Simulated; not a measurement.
**SnTe: stress in a strained cell**

SnTe is deformed so: equal xx and yy strain of +1 %. What stress and forces result, by LAPW, PAW and all-electron datasets made for the crystal?

Method: DFT PBE, scalar-relativistic.

## Step 1: The structure to begin with

The structure is cubic, space group Fm-3m (No. 225). Conventional cell: a = 6.313 Å, b = 6.313 Å, c = 6.313 Å, α = 90.00°, β = 90.00°, γ = 90.00°. Around Sn (site symmetry m-3m) lie 6 Te at 3.16 Å. Te (site symmetry m-3m) is surrounded by 6 Sn at 3.16 Å.

Coordinates:

```
Sn Te
1.0
     0.00000    3.15650    3.15650
     3.15650    0.00000    3.15650
     3.15650    3.15650    0.00000
Sn Te
1 1
Direct
  0.00000 0.00000 0.00000
  0.50000 0.50000 0.50000
```

Atoms are numbered in the order of the input: Sn1, Te2.

## Step 2: The deformed structure

Space group Fm-3m before, I4/mmm after.

## Step 3: LAPW, all electrons

Contents of input.yaml:

```yaml
crystal:
  lattice:
    - [0.0, 3.188065, 3.1565]
    - [3.188065, 0.0, 3.1565]
    - [3.188065, 3.188065, 0.0]
  atoms:
    - { symbol: Sn, position: [0.0, 0.0, 0.0] }
    - { symbol: Te, position: [0.5, 0.5, 0.5] }
kpoints:
  mp_grid: { grid: [11, 11, 11] }
  band_path:
    path:
      - [0.0, 0.0, 0.0]
      - [0.0, 0.5, 0.5]
      - [0.25, 0.75, 0.5]
      - [0.0, 0.5, 0.0]
      - [0.0, 0.0, 0.0]
      - [0.5, 0.5, 0.0]
      - [0.3775125, 0.6224875, 0.0]
      - [-0.3775125, 0.3775125, 0.0]
      - [0.0, 0.0, 0.0]
    npoints: 5
scf:
  occupations: { method: fermi_dirac, width: 0.08 }
hamiltonian:
  xc: pbe
  pseudopotentials: { kind: all_electron, lapw: { basis_error: 0.00025 } }
output:
  forces: true
  stress: true
  eigenvalues: true
```

The run is started by

```
dft run input.yaml --threads 1 --pin off --max-ram 3072MiB --backend cpu --events-out ev --progress --plain --runs-dir out
```

The program printed:

```text
LAPW: plane waves up to 7.532 Å⁻¹, error target 2.5e-4 eV per atom; small_component_spin mean_spin; Sn in spheres of 1.592 Å, 22 of its electrons in bands, Dirac shells []; Te in spheres of 1.564 Å, 24 of its electrons in bands, Dirac shells []
Engine: dft
Pseudopotentials: kind: all_electron
Pseudopotential: Sn, LAPW, valence charge 22, Koelling and Harmon's equation, gaussian nucleus
Pseudopotential: Te, LAPW, valence charge 24, Koelling and Harmon's equation, gaussian nucleus
Functional definition: PBE
  parameter kappa = 0.804
  parameter beta = 0.06672455060314922
  exchange = pbe_x(kappa = kappa, mu = beta*pi^2/3)
  correlation = pbe_c(beta = beta)
Crystal: 2 atoms, lattice volume = 64.164 Å³
Basis set: ecut = 216.1229475827843 eV, 459 PW (Γ), exchange–correlation at level 2
Bands: 28, of which v1, the nominal top of the filled ones, is band 23 counted from 1 (22 counted from 0)
Symmetry: 16 space group operations
Space group: I4/mmm (ITA 139), of the structure as read, at distance tolerance 4.0e-5 Å
k-points: 126 of 1331
Non-local potential: Sn, projectors of the file, none
Non-local potential: Te, projectors of the file, none
Initial density: superposition of atomic densities (chi_scale 0.1, normalization cell, long waves kept (reshape's long-wave potential 0.00 eV rms))
Initial wavefunctions: plane waves of lowest kinetic energy (no species holds an atomic orbital)
Functional: x = pbe(κ = 0.804, μ = 0.2195149727645171), c = pbe(β = 0.06672455060314922)
iter 1 solved again at ethr=5.12e-4 eV; its pass at ethr=1.00e-1 eV (dr2=2.35e-1 eV) is discarded
SCF iter   1: F=—  HF=-352974.428214 eV  |F-HF|=—  |Δ(HF+E_count)|=         —  Δρ=1.28e-2  dr2=2.36e-1  ethr=5.12e-4  ⟨swp⟩=2.6  Hψ=22591  notcnv=0
preconditioner: auto → none  [insulator: Δε(μ)=0.421 eV  Ē_g=9.444 eV  σ=0.080 eV  W_gap=0.86  n_scr=14 (ndim 8)  ℏωp=14.7 eV  f_vac=0.033  D(μ)=0.03/eV (n_scr^D=0)  ε∞_Penn≈3.4]
iter 2 solved again at ethr=1.76e-5 eV; its pass at ethr=5.12e-4 eV (dr2=8.10e-3 eV) is discarded
SCF iter   2: F=—  HF=-352974.374064 eV  |F-HF|=—  |Δ(HF+E_count)|=   5.42e-2  Δρ=3.92e-3  dr2=8.12e-3  ethr=1.76e-5  ⟨swp⟩=2.0  Hψ=18307  notcnv=0
SCF iter   3: F=—  HF=-352974.370696 eV  |F-HF|=—  |Δ(HF+E_count)|=   3.37e-3  Δρ=2.43e-3  dr2=4.77e-3  ethr=1.76e-5  ⟨swp⟩=2.1  Hψ=10513  notcnv=0
SCF iter   4: F=—  HF=-352974.371944 eV  |F-HF|=—  |Δ(HF+E_count)|=   1.25e-3  Δρ=9.47e-4  dr2=7.07e-4  ethr=1.04e-5  ⟨swp⟩=2.0  Hψ=10497  notcnv=0
SCF iter   5: F=—  HF=-352974.372084 eV  |F-HF|=—  |Δ(HF+E_count)|=   1.40e-4  Δρ=1.82e-4  dr2=2.62e-5  ethr=1.54e-6  ⟨swp⟩=2.1  Hψ=10514  notcnv=0
SCF iter   6: F=—  HF=-352974.372096 eV  |F-HF|=—  |Δ(HF+E_count)|=   1.24e-5  Δρ=1.88e-5  dr2=2.96e-7  ethr=5.69e-8  ⟨swp⟩=2.8  Hψ=10705  notcnv=0
SCF iter   7: F=-352974.372097 eV  HF=-352974.372097 eV  |F-HF|=2.91e-10  |Δ(HF+E_count)|=   1.90e-7  Δρ=2.54e-6  dr2=6.20e-9  ethr=6.44e-10  ⟨swp⟩=2.9  Hψ=10921  notcnv=0
SCF 1 converged in 7 iterations: F = -352974.372097 eV  dr2 = 6.20e-9
NSCF: frozen V_eff on 41 k-points
SCF converged after 7 iterations
Free energy (F): -352974.372097 eV
Harris-Foulkes:  -352974.372097 eV  (|F-HF|=2.91e-10)
Internal energy: -352974.370634 eV  (E = F + TS)
E sigma→0 (E₀):  -352974.371365 eV
Entropy (-TS):   -0.001462 eV (-0.731 meV/atom)
Fermi energy:    11.625432 eV
--- Per-component energies (eV) ---
  E_band       = -1859.397723
  E_kinetic    = 372040.353968
  E_xc         = -9288.508709
  E_electrostatic = -715726.215893  (all electrons and nuclei)
  E_smearing   = -0.001462  (= −TS)
  E_closure    = 0.000000  (closes the sum)
  E_atoms      = -352966.846133  (free atoms, spherical and without spin; not in F)
  Σ components = -352974.372097   (vs F -352974.372097, Δ=0.00e0)
  Basis errors (estimates in eV, not in F): energy 9.5e-5 per atom: plane waves 8.9e-5 (4.8e-5 summed), levels above the bands 4.0e-29, relativity 3.6e-9, radial functions 6.4e-6, core shells 6.1e-10; eigenvalues (radial functions only) 4.3e-7; not estimated: angular momenta, meshes, grids; target (lapw.basis_error) 2.5e-4; muffin-tin radii Sn 1.592 Å, Te 1.564 Å
--- Forces (eV/Å), atoms counted from 1 ---
  atom   1  Sn    -0.00000000    -0.00000000     0.00000000
  atom   2  Te     0.00000000     0.00000000    -0.00000000
  max |Σ_I F_I| component: 7.89e-31 eV/Å
--- Stress (GPa, compression-positive) ---
        0.688192       0.000000       0.000000
        0.000000       0.688192       0.000000
        0.000000       0.000000       1.941865
  P = ⅓ Tr σ = 1.1061 GPa (11.061 kbar)
--- Band table (eV; the first three rows and the last of 126) ---
  k-point 0: bands = ["-148.0172", "-118.2814", "-98.0554", "-98.0552", "-98.0552", "-74.0683", "-74.0683", "-74.0639", "-25.3877", "-25.3863", "-25.3838", "-25.3838", "-25.3831", "-10.2896", "-10.2866", "-10.2864", "-10.2839", "-10.2839", "-1.0100", "6.8352", "9.4633", "9.5706", "9.5706", "14.8303", "14.8303", "15.0689", "16.4062", "16.4062"]
  k-point 1: bands = ["-148.0172", "-118.2814", "-98.0554", "-98.0552", "-98.0552", "-74.0683", "-74.0683", "-74.0639", "-25.3877", "-25.3863", "-25.3838", "-25.3838", "-25.3830", "-10.2899", "-10.2870", "-10.2861", "-10.2837", "-10.2835", "-0.9427", "6.4635", "9.5087", "9.5793", "9.8059", "14.4559", "14.4616", "14.6792", "16.3691", "16.5801"]
  k-point 2: bands = ["-148.0172", "-118.2814", "-98.0554", "-98.0552", "-98.0552", "-74.0683", "-74.0683", "-74.0639", "-25.3876", "-25.3863", "-25.3837", "-25.3836", "-25.3829", "-10.2909", "-10.2883", "-10.2853", "-10.2829", "-10.2823", "-0.7471", "5.6582", "9.5624", "9.6108", "10.2983", "13.7109", "13.7211", "13.9083", "16.4573", "17.0669"]
  k-point 125: bands = ["-148.0172", "-118.2814", "-98.0554", "-98.0552", "-98.0552", "-74.0683", "-74.0683", "-74.0639", "-25.3880", "-25.3858", "-25.3833", "-25.3827", "-25.3827", "-10.3023", "-10.2894", "-10.2858", "-10.2745", "-10.2744", "0.5285", "4.9529", "6.2496", "8.0387", "8.1434", "14.0803", "16.0333", "16.1551", "17.8031", "21.1256"]
```

Run time: 41 s. Hardware: 1 thread of Arm Neoverse V1, shared host; peak memory 0.64 GiB.


## Step 4: PAW on the default files

Contents of input.yaml:

```yaml
crystal:
  lattice:
    - [0.0, 3.188065, 3.1565]
    - [3.188065, 0.0, 3.1565]
    - [3.188065, 3.188065, 0.0]
  atoms:
    - { symbol: Sn, position: [0.0, 0.0, 0.0] }
    - { symbol: Te, position: [0.5, 0.5, 0.5] }
kpoints:
  mp_grid: { grid: [11, 11, 11] }
scf:
  occupations: { method: fermi_dirac, width: 0.08 }
hamiltonian:
  xc: pbe
  pseudopotentials: { kind: paw }
output:
  forces: true
  stress: true
  eigenvalues: true
  efg: { contact_densities: true }
```

The run is started by

```
dft run input.yaml --threads 1 --pin off --max-ram 3072MiB --backend cpu --events-out ev --progress --plain --runs-dir out
```

The program printed:

```text
Sn, Te: output.efg is read without spin–orbit coupling, which moves field gradients at and beside such atoms by some per cent and up to a factor of two; PAW files take it under magnetization.noncollinear and magnetization.spin_orbit
Engine: dft
Pseudopotentials: kind: paw
Pseudopotential: Sn, paw, valence charge 14, recommended cutoff 420 eV (normal)
Pseudopotential: Te, paw, valence charge 16, recommended cutoff 420 eV (normal)
Functional definition: PBE
  parameter kappa = 0.804
  parameter beta = 0.06672455060314922
  exchange = pbe_x(kappa = kappa, mu = beta*pi^2/3)
  correlation = pbe_c(beta = beta)
Crystal: 2 atoms, lattice volume = 64.164 Å³
Basis set: ecut = 420 eV, 1243 PW (Γ), exchange–correlation on 60×60×64 points (8 copies of the dense FFT grid, shifted against one another)
Bands: 19, of which v1, the nominal top of the filled ones, is band 15 counted from 1 (14 counted from 0)
Symmetry: 16 space group operations
Space group: I4/mmm (ITA 139), of the structure as read, at distance tolerance 4.0e-5 Å
k-points: 126 of 1331
Non-local potential: Sn, projectors of the file, l = 0: 2, l = 1: 2, l = 2: 2, l = 3: 2
Non-local potential: Te, projectors of the file, l = 0: 2, l = 1: 2, l = 2: 2, l = 3: 2
PAW form: soft (Blöchl's): semilocal exchange-correlation on the pseudo side does not see the compensation charge
PAW one-centre angular grid: Sn, 590 points (default); XC on 64 Gauss nodes
PAW one-centre angular grid: Te, 590 points (default); XC on 64 Gauss nodes
Initial density: superposition of atomic densities (neutral atoms: chi_scale 0, normalization atom), corrected by the library's trained network
Initial wavefunctions: pseudopotential atomic-orbital guess
Functional: x = pbe(κ = 0.804, μ = 0.2195149727645171), c = pbe(β = 0.06672455060314922)
SCF iter   1: F=—  HF=-13004.741898 eV  |F-HF|=—  |Δ(HF+E_count)|=         —  Δρ=5.68e-4  dr2=1.73e-4  ethr=1.77e-3  ⟨swp⟩=6.1  Hψ=12358  notcnv=0
preconditioner: auto → none  [insulator: Δε(μ)=0.412 eV  Ē_g=8.548 eV  σ=0.080 eV  W_gap=0.85  n_scr=14 (ndim 8)  ℏωp=14.7 eV  f_vac=0.011  D(μ)=0.05/eV (n_scr^D=0)  ε∞_Penn≈3.9]
SCF iter   2: F=—  HF=-13004.740339 eV  |F-HF|=—  |Δ(HF+E_count)|=   1.56e-3  Δρ=3.92e-4  dr2=6.70e-5  ethr=5.78e-7  ⟨swp⟩=3.0  Hψ=6241  notcnv=0
SCF iter   3: F=—  HF=-13004.740340 eV  |F-HF|=—  |Δ(HF+E_count)|=   1.91e-6  Δρ=2.09e-4  dr2=1.40e-5  ethr=2.23e-7  ⟨swp⟩=2.7  Hψ=4063  notcnv=0
SCF iter   4: F=—  HF=-13004.740371 eV  |F-HF|=—  |Δ(HF+E_count)|=   3.04e-5  Δρ=8.14e-5  dr2=3.96e-6  ethr=4.67e-8  ⟨swp⟩=2.0  Hψ=4324  notcnv=0
SCF iter   5: F=—  HF=-13004.740369 eV  |F-HF|=—  |Δ(HF+E_count)|=   1.97e-6  Δρ=4.90e-5  dr2=1.49e-6  ethr=1.32e-8  ⟨swp⟩=2.0  Hψ=3034  notcnv=0
SCF iter   6: F=-13004.740368 eV  HF=-13004.740368 eV  |F-HF|=8.73e-8  |Δ(HF+E_count)|=   1.07e-6  Δρ=1.06e-5  dr2=6.09e-8  ethr=3.33e-10  ⟨swp⟩=4.7  Hψ=12586  notcnv=0
SCF 1 converged in 6 iterations: F = -13004.740368 eV  dr2 = 6.09e-8
SCF converged after 6 iterations
Free energy (F): -13004.740368 eV
Harris-Foulkes:  -13004.740368 eV  (|F-HF|=8.73e-8)
Internal energy: -13004.738908 eV  (E = F + TS)
E sigma→0 (E₀):  -13004.739638 eV
Entropy (-TS):   -0.001460 eV (-0.730 meV/atom)
Fermi energy:    9.322657 eV
--- Per-component energies (eV) ---
  E_band       = -363.134994
  E_kinetic    = 365.560203
  E_local      = -2191.897183  (includes V_loc(G=0)·N_el)
  E_nonlocal   = -343.067853
  E_hartree    = 1368.527297
  E_xc         = -507.510789
  E_vxc        = -200.645728  (∫ρ·V_xc dr)
  E_paw        = -8795.500394  (= ΣΔE_a)
  E_vpaw       = -730.122151  (= ΣTr[D̂ρ^β])
  E_aug_tail   = -0.000195  (compensation charges beyond the density's cutoff)
  E_ewald      = -2900.849995
  E_smearing   = -0.001460  (= −TS)
  E_closure    = 0.000000  (closes the sum)
  Σ components = -13004.740368   (vs F -13004.740368, Δ=0.00e0)
--- Forces (eV/Å), atoms counted from 1 ---
  atom   1  Sn    -0.00000000     0.00000000     0.00000000
  atom   2  Te     0.00000000    -0.00000000    -0.00000000
  max |Σ_I F_I| component: 2.33e-29 eV/Å
--- Stress (GPa, compression-positive) ---
        0.685698       0.000000       0.000000
        0.000000       0.685698      -0.000000
        0.000000       0.000000       1.939734
  P = ⅓ Tr σ = 1.1037 GPa (11.037 kbar)
--- PAW observables at the nuclei: V_zz in 10²¹ V/m², potentials from the cell's mean, atoms counted from 1 ---
  atom   1  Sn V_zz =    -1.503776   η = 0.0000   by run symmetry: allowed
            electrostatic potential = -8171.978629 V   contact ρ = 1236475.348021 e/Å³
  atom   2  Te V_zz =    -0.294780   η = 0.0000   by run symmetry: allowed
            electrostatic potential = -8648.251531 V   contact ρ = 1468740.915976 e/Å³
--- Band table (eV; the first three rows and the last of 126) ---
  k-point 0: bands = ["-27.6910", "-27.6896", "-27.6871", "-27.6871", "-27.6864", "-12.5903", "-12.5870", "-12.5867", "-12.5842", "-12.5842", "-3.3130", "4.5318", "7.1606", "7.2678", "7.2678", "12.5274", "12.5274", "12.7661", "14.1046"]
  k-point 1: bands = ["-27.6910", "-27.6896", "-27.6871", "-27.6871", "-27.6864", "-12.5906", "-12.5872", "-12.5866", "-12.5839", "-12.5838", "-3.2457", "4.1602", "7.2059", "7.2765", "7.5031", "12.1532", "12.1588", "12.3765", "14.0674"]
  k-point 2: bands = ["-27.6909", "-27.6895", "-27.6870", "-27.6870", "-27.6863", "-12.5915", "-12.5884", "-12.5858", "-12.5831", "-12.5826", "-3.0501", "3.3549", "7.2596", "7.3079", "7.9954", "11.4083", "11.4184", "11.6057", "14.1556"]
  k-point 125: bands = ["-27.6913", "-27.6891", "-27.6866", "-27.6861", "-27.6860", "-12.6024", "-12.5900", "-12.5865", "-12.5748", "-12.5746", "-1.7747", "2.6497", "3.9466", "5.7358", "5.8405", "11.7784", "13.7299", "13.8516", "15.4984"]
```

Wall time 10 s (1 thread of Arm Neoverse V1, shared host); peak memory 0.47 GiB.

Result: pressure 1.10 GPa; gap on the k mesh 0.41 eV (an odd mesh misses the zone boundary); Vzz Sn1 -1.50 (η = 0.00), Te2 -0.29 (η = 0.00) (10²¹ V/m²).

(Part 1 of 2 ends here.)
